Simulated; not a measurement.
**CH6ClNSSi: single points with varied inputs**

Aim: run CH6ClNSSi under a spread of inputs, and see what each costs and gives.

Computed with an electronic-structure code, Gaussian basis. Level: the settings change from run to run.

## Step 1: The geometry

The geometry comes from an earlier relaxation with PBE0-D4 in a triple-zeta def2 set; it is a stationary point, not always the lowest conformer.

SMILES `CS[SiH](N)Cl`, 11 atoms, charge 0, spin multiplicity 1.

Atoms are counted from 1 here; the program's logs count them from 0.

Bond lengths: C1–S2 1.817 Å, C1–H6 1.089 Å, C1–H7 1.089 Å, C1–H8 1.089 Å, S2–Si3 2.108 Å, Si3–N4 1.703 Å, Si3–Cl5 2.061 Å, Si3–H9 1.481 Å, N4–H10 1.006 Å, N4–H11 1.007 Å. Angles: S2–C1–H6 106.8°, S2–C1–H7 110.7°, S2–C1–H8 110.3°, H6–C1–H7 109.6°, H6–C1–H8 109.4°, H7–C1–H8 110.0°, C1–S2–Si3 100.1°, S2–Si3–N4 110.5°, S2–Si3–Cl5 113.5°, S2–Si3–H9 104.5°, N4–Si3–Cl5 104.2°, N4–Si3–H9 117.6°, Cl5–Si3–H9 106.8°, Si3–N4–H10 120.9°, Si3–N4–H11 120.8°, H10–N4–H11 112.8°.

## Step 2: BLYP/def2-TZVPD

This run has D4 dispersion, the search for lower states set to off.

Input file in.yaml:

```yaml
crystal:
  periodic: [false, false, false]
  atoms:
    - {symbol: C, position_ang: [-0.440360, 1.364464, -1.194670]}
    - {symbol: S, position_ang: [1.095074, 1.246203, -0.229896]}
    - {symbol: Si, position_ang: [0.589505, -0.326410, 1.079727]}
    - {symbol: N, position_ang: [0.107785, -1.703239, 0.201377]}
    - {symbol: Cl, position_ang: [-1.027563, 0.097393, 2.285430]}
    - {symbol: H, position_ang: [-0.224836, 1.997910, -2.054051]}
    - {symbol: H, position_ang: [-0.755519, 0.380205, -1.537173]}
    - {symbol: H, position_ang: [-1.228572, 1.820579, -0.597498]}
    - {symbol: H, position_ang: [1.764489, -0.457769, 1.971929]}
    - {symbol: H, position_ang: [-0.518731, -2.380424, 0.603574]}
    - {symbol: H, position_ang: [0.704230, -2.095811, -0.508249]}
basis:
  gaussian: {orbitals: def2-TZVPD}
hamiltonian: {xc: {name: BLYP}, dispersion: d4}
scf: {lower_state_search: off}
```

Launch:

```
$ dft run in.yaml --threads 4 --pin off --events-out ev --progress --plain --max-ram 10444MiB
```

What it wrote:

```text
Functional definition: BLYP
  name "BLYP"
  cite "Becke, Phys. Rev. A 38, 3098 (1988) doi:10.1103/PhysRevA.38.3098"
  cite "Lee, Yang & Parr, Phys. Rev. B 37, 785 (1988) doi:10.1103/PhysRevB.37.785"
  parameter beta = 0.0042
  parameter a = 0.04918
  parameter b = 0.132
  parameter c = 0.2533
  parameter d = 0.349
  exchange = b88_x(beta = beta)
  correlation = lyp_c(a = a, b = b, c = c, d = d)
these checks for a lower state are left out or cut short: stability, starts, cluster_reference, orbital_swaps, neighbouring_geometries, increment
1507 factors; their error is unknown
mean field evaluation 1: about -33847.1217 eV, gradient 9.3e1 eV
mean field evaluation 2: about -33786.5893 eV, gradient 1.6e2 eV
mean field evaluation 4: about -33863.5737 eV, gradient 1.7e1 eV
mean field evaluation 8: about -33864.2725 eV, gradient 1.3e-1 eV
mean field evaluation 16: about -33864.2412 eV, gradient 1.8e-3 eV
mean field -33864.24122034 eV, -1244.4879108403 hartree, gradient 8.1e-6 eV, S^2 0.000000; 0 other end points of the search recorded, 0 dependent functions left out
reference -33864.24165489 eV, -1244.4879268096 hartree; 33, 33 occupied and 230, 230 virtual orbitals, 1507 factors
Total energy: -33864.92701742 eV, -1244.5131134184 hartree
Checks for a lower state left out: stability, starts, cluster_reference, orbital_swaps, neighbouring_geometries, increment
```

It took 1.6 s on 4 threads of Arm Neoverse V2, shared host; peak memory 0.42 GiB.

## Step 3: HF/6-31G

Set apart from the defaults: charge -1, multiplicity 2, a grid of angular degree 23, relativity set to none, the search for lower states set to off.

in.yaml, as its differences from that of step 2:

```diff
@@ -15,4 +15,7 @@
 basis:
-  gaussian: {orbitals: def2-TZVPD}
-hamiltonian: {xc: {name: BLYP}, dispersion: d4}
+  gaussian: {orbitals: 6-31G, final_grid: {core_spheres: 8, valence_spheres: 7, degree: 23}}
+total_charge: -1
+magnetization: {spin_polarized: true, initial_magnetization: 1}
+hamiltonian: {xc: {name: HF}, pseudopotentials: {relativity: none}}
 scf: {lower_state_search: off}
+output: {forces: true}
```

Same command.

What it wrote, shortened:

```text
Functional definition: HF
  name "HF"
  cite "Fock, Z. Phys. 61, 126 (1930) doi:10.1007/BF01340294"
  parent pbe
[...]
871 factors; integrals over basis functions are off by at most 2.1e-4 eV
[...]
mean field -33784.28879944 eV, -1241.5497135659 hartree, gradient 2.5e-6 eV, S^2 0.759527; 0 other end points of the search recorded, 0 dependent functions left out
[...]
reference -33784.28879944 eV, -1241.5497135659 hartree; 34, 33 occupied and 35, 36 virtual orbitals, 871 factors
Total energy: -33784.28879944 eV, -1241.5497135659 hartree
Atom 0 at    -0.440360     1.364464    -1.194670 Å, force    -1.387704     0.623777    -0.782846 eV/Å
Atom 1 at     1.095074     1.246203    -0.229896 Å, force     2.150041     1.470655    -1.729701 eV/Å
Atom 2 at     0.589505    -0.326410     1.079727 Å, force     5.893797    -0.532478    -0.304868 eV/Å
Atom 3 at     0.107785    -1.703239     0.201377 Å, force    -0.303919    -2.871638    -1.362466 eV/Å
Atom 4 at    -1.027563     0.097393     2.285430 Å, force    -6.201111     0.876471     4.036752 eV/Å
Atom 5 at    -0.224836     1.997910    -2.054051 Å, force    -0.171889    -0.169594     0.173161 eV/Å
Atom 6 at    -0.755519     0.380205    -1.537173 Å, force     0.082906     0.343758     0.139984 eV/Å
Atom 7 at    -1.228572     1.820579    -0.597498 Å, force     0.013645    -0.206907    -0.220451 eV/Å
Atom 8 at     1.764489    -0.457769     1.971929 Å, force     0.395118    -0.229668    -0.066590 eV/Å
Atom 9 at    -0.518731    -2.380424     0.603574 Å, force     0.005451     0.519853    -0.383331 eV/Å
Atom 10 at     0.704230    -2.095811    -0.508249 Å, force    -0.476335     0.175772     0.500357 eV/Å
Dipole moment:    -0.248150    -0.384203    -0.692893 e Å
Checks for a lower state left out: stability, starts, cluster_reference, orbital_swaps, neighbouring_geometries, increment
```

Wall time 0.7 s (4 threads of Arm Neoverse V2, shared host).

Largest force 7.451 eV/Å, ⟨S²⟩ 0.760.

## Step 4: PBE0-DH/def2-mTZVP

This run has charge -1, multiplicity 2, a point charge of 1.00 e beside it, relativity set to scalar, high accuracy.

in.yaml, as its differences from that of step 3:

```diff
@@ -15,7 +15,7 @@
 basis:
-  gaussian: {orbitals: 6-31G, final_grid: {core_spheres: 8, valence_spheres: 7, degree: 23}}
+  gaussian: {orbitals: def2-mTZVP, point_charges: [{charge: 1.00, position_ang: [5.007, 0.023, -0.612]}]}
 total_charge: -1
 magnetization: {spin_polarized: true, initial_magnetization: 1}
-hamiltonian: {xc: {name: HF}, pseudopotentials: {relativity: none}}
-scf: {lower_state_search: off}
+hamiltonian: {xc: {name: PBE0-DH}, pseudopotentials: {relativity: scalar}}
+accuracy: high
 output: {forces: true}
```

Same command.

What it wrote, shortened:

```text
Functional definition: PBE0-DH
  name "PBE0-DH"
  cite "Brémond & Adamo, J. Chem. Phys. 135, 024106 (2011) doi:10.1063/1.3604569"
  cite "Perdew, Burke & Ernzerhof, Phys. Rev. Lett. 77, 3865 (1996) doi:10.1103/PhysRevLett.77.3865"
[...]
2474 factors; integrals over basis functions are off by at most 1.0e-8 eV
[...]
mean field -33922.76483973 eV, -1246.6386141843 hartree, gradient 6.4e-8 eV, S^2 0.754942; 6 other end points of the search recorded, 0 dependent functions left out
17 core orbitals not correlated: weight in the atoms' cores, before any rotation towards them, 1.000 or more for the frozen orbitals, at most 0.000 for the correlated occupied ones
reference -33922.76484189 eV, -1246.6386142636 hartree; 17, 16 occupied and 88, 89 virtual orbitals, 2474 factors
second order -23.39297981 eV of doubles, -0.00000000 eV of singles
[...]
Atom 1 at     1.095074     1.246203    -0.229896 Å, force     2.173974    -0.801446     0.326975 eV/Å
Atom 2 at     0.589505    -0.326410     1.079727 Å, force     2.795724     0.438488    -0.645828 eV/Å
Atom 3 at     0.107785    -1.703239     0.201377 Å, force    -0.119097    -0.644721    -0.359555 eV/Å
Atom 4 at    -1.027563     0.097393     2.285430 Å, force    -1.402486     0.156148     0.730839 eV/Å
Atom 5 at    -0.224836     1.997910    -2.054051 Å, force    -0.099525     0.042901    -0.065065 eV/Å
Atom 6 at    -0.755519     0.380205    -1.537173 Å, force     0.018215     0.097925     0.049239 eV/Å
Atom 7 at    -1.228572     1.820579    -0.597498 Å, force    -0.266201     0.010801    -0.141813 eV/Å
Atom 8 at     1.764489    -0.457769     1.971929 Å, force    -0.338324    -0.161683     0.287258 eV/Å
Atom 9 at    -0.518731    -2.380424     0.603574 Å, force    -0.012870     0.108386    -0.032403 eV/Å
Atom 10 at     0.704230    -2.095811    -0.508249 Å, force    -0.114480     0.058684     0.202879 eV/Å
Dipole moment:    -0.940895    -0.576898    -0.077180 e Å
```

Wall time 34 s (4 threads of Arm Neoverse V2, shared host); peak memory 1 GiB.

Largest force 2.903 eV/Å, ⟨S²⟩ 0.755.

## Step 5: SPW92/6-31++G**

This run has multiplicity 3, atoms shaken by 0.15 Å.

Input file in.yaml:

```yaml
crystal:
  periodic: [false, false, false]
  atoms:
    - {symbol: C, position_ang: [-0.295494, 1.505510, -0.789185]}
    - {symbol: S, position_ang: [1.014250, 1.091896, -0.030518]}
    - {symbol: Si, position_ang: [0.619273, -0.131624, 1.097731]}
    - {symbol: N, position_ang: [0.042746, -1.704483, 0.191320]}
    - {symbol: Cl, position_ang: [-1.027318, -0.179442, 2.198986]}
    - {symbol: H, position_ang: [-0.275347, 2.023465, -2.166325]}
    - {symbol: H, position_ang: [-0.900474, 0.386678, -1.705381]}
    - {symbol: H, position_ang: [-1.137290, 1.744974, -0.521543]}
    - {symbol: H, position_ang: [1.605162, -0.316967, 2.009542]}
    - {symbol: H, position_ang: [-0.788970, -2.573863, 0.625983]}
    - {symbol: H, position_ang: [0.659108, -2.297131, -0.474938]}
basis:
  gaussian: {orbitals: "6-31++G**"}
magnetization: {spin_polarized: true, initial_magnetization: 2}
hamiltonian: {xc: {name: SPW92}}
output: {forces: true}
```

Launched as before.

What it wrote, shortened:

```text
Functional definition: SPW92
  name "SPW92"
  cite "Dirac, Proc. Camb. Phil. Soc. 26, 376 (1930) doi:10.1017/S0305004100016108"
  cite "Slater, Phys. Rev. 81, 385 (1951) doi:10.1103/PhysRev.81.385"
  cite "Perdew & Wang, Phys. Rev. B 45, 13244 (1992) doi:10.1103/PhysRevB.45.13244"
[...]
1488 factors; their error is unknown
[...]
mean field -33717.40834608 eV, -1239.0919022384 hartree, gradient 1.6e-5 eV, S^2 2.004279; 8 other end points of the search recorded, 0 dependent functions left out
[...]
reference -33717.40841272 eV, -1239.0919046873 hartree; 34, 32 occupied and 109, 111 virtual orbitals, 1488 factors
Total energy: -33717.40841272 eV, -1239.0919046873 hartree
Atom 0 at    -0.295494     1.505510    -0.789185 Å, force     5.023420     0.170094   -10.416547 eV/Å
Atom 1 at     1.014250     1.091896    -0.030518 Å, force     7.937482    11.105409    -8.126760 eV/Å
Atom 2 at     0.619273    -0.131624     1.097731 Å, force    -5.379328   -13.269375     7.405970 eV/Å
Atom 3 at     0.042746    -1.704483     0.191320 Å, force    -1.294479    -2.990263     0.089089 eV/Å
Atom 4 at    -1.027318    -0.179442     2.198986 Å, force    -1.818947     0.719292     1.341024 eV/Å
Atom 5 at    -0.275347     2.023465    -2.166325 Å, force     0.515779    -1.291160     3.999600 eV/Å
Atom 6 at    -0.900474     0.386678    -1.705381 Å, force    -0.002567    -0.718782    -0.028471 eV/Å
Atom 7 at    -1.137290     1.744974    -0.521543 Å, force    -9.481131     2.549024     3.973184 eV/Å
Atom 8 at     1.605162    -0.316967     2.009542 Å, force     2.716698    -0.344238     1.919886 eV/Å
Atom 9 at    -0.788970    -2.573863     0.625983 Å, force     2.562416     2.803925    -1.018073 eV/Å
Atom 10 at     0.659108    -2.297131    -0.474938 Å, force    -0.779345     1.266075     0.861099 eV/Å
Dipole moment:     0.361515     0.125690    -0.004128 e Å
```

Wall time 6.5 s (4 threads of Arm Neoverse V2, shared host); peak memory 0.43 GiB.

Largest force 16.120 eV/Å, dipole 1.84 D, ⟨S²⟩ 2.004.

## Step 6: BHLYP/6-31G*

Set apart from the defaults: D3(BJ) dispersion.

Input file in.yaml:

```yaml
crystal:
  periodic: [false, false, false]
  atoms:
    - {symbol: C, position_ang: [-0.440360, 1.364464, -1.194670]}
    - {symbol: S, position_ang: [1.095074, 1.246203, -0.229896]}
    - {symbol: Si, position_ang: [0.589505, -0.326410, 1.079727]}
    - {symbol: N, position_ang: [0.107785, -1.703239, 0.201377]}
    - {symbol: Cl, position_ang: [-1.027563, 0.097393, 2.285430]}
    - {symbol: H, position_ang: [-0.224836, 1.997910, -2.054051]}
    - {symbol: H, position_ang: [-0.755519, 0.380205, -1.537173]}
    - {symbol: H, position_ang: [-1.228572, 1.820579, -0.597498]}
    - {symbol: H, position_ang: [1.764489, -0.457769, 1.971929]}
    - {symbol: H, position_ang: [-0.518731, -2.380424, 0.603574]}
    - {symbol: H, position_ang: [0.704230, -2.095811, -0.508249]}
basis:
  gaussian: {orbitals: "6-31G*"}
hamiltonian: {xc: {name: BHLYP}, dispersion: d3bj}
```

The command is unchanged.

What it wrote:

```text
Functional definition: BHLYP
  name "BHLYP"
  cite "Becke, J. Chem. Phys. 98, 1372 (1993) doi:10.1063/1.464304"
  cite "Becke, Phys. Rev. A 38, 3098 (1988) doi:10.1103/PhysRevA.38.3098"
  cite "Lee, Yang & Parr, Phys. Rev. B 37, 785 (1988) doi:10.1103/PhysRevB.37.785"
  parameter a = 0.5
  exchange = (1 - a)*b88_x + a*exact_x
  correlation = lyp_c
969 factors; integrals over basis functions are off by at most 7.7e-4 eV
mean field evaluation 1: about -33855.9184 eV, gradient 4.7e1 eV
mean field evaluation 2: about -33856.0094 eV, gradient 4.5e1 eV
mean field evaluation 4: about -33860.2745 eV, gradient 1.1e0 eV
mean field evaluation 8: about -33860.3273 eV, gradient 4.2e-2 eV
mean field -33860.32731840 eV, -1244.3440775969 hartree, gradient 7.4e-5 eV, S^2 0.000000; 0 other end points of the search recorded, 0 dependent functions left out
reference -33860.32748780 eV, -1244.3440838224 hartree; 33, 33 occupied and 66, 66 virtual orbitals, 969 factors
Total energy: -33860.80000915 eV, -1244.3614486618 hartree
```

It took 1 s on 4 threads of Arm Neoverse V2, shared host.

[end of part 1 of 2]
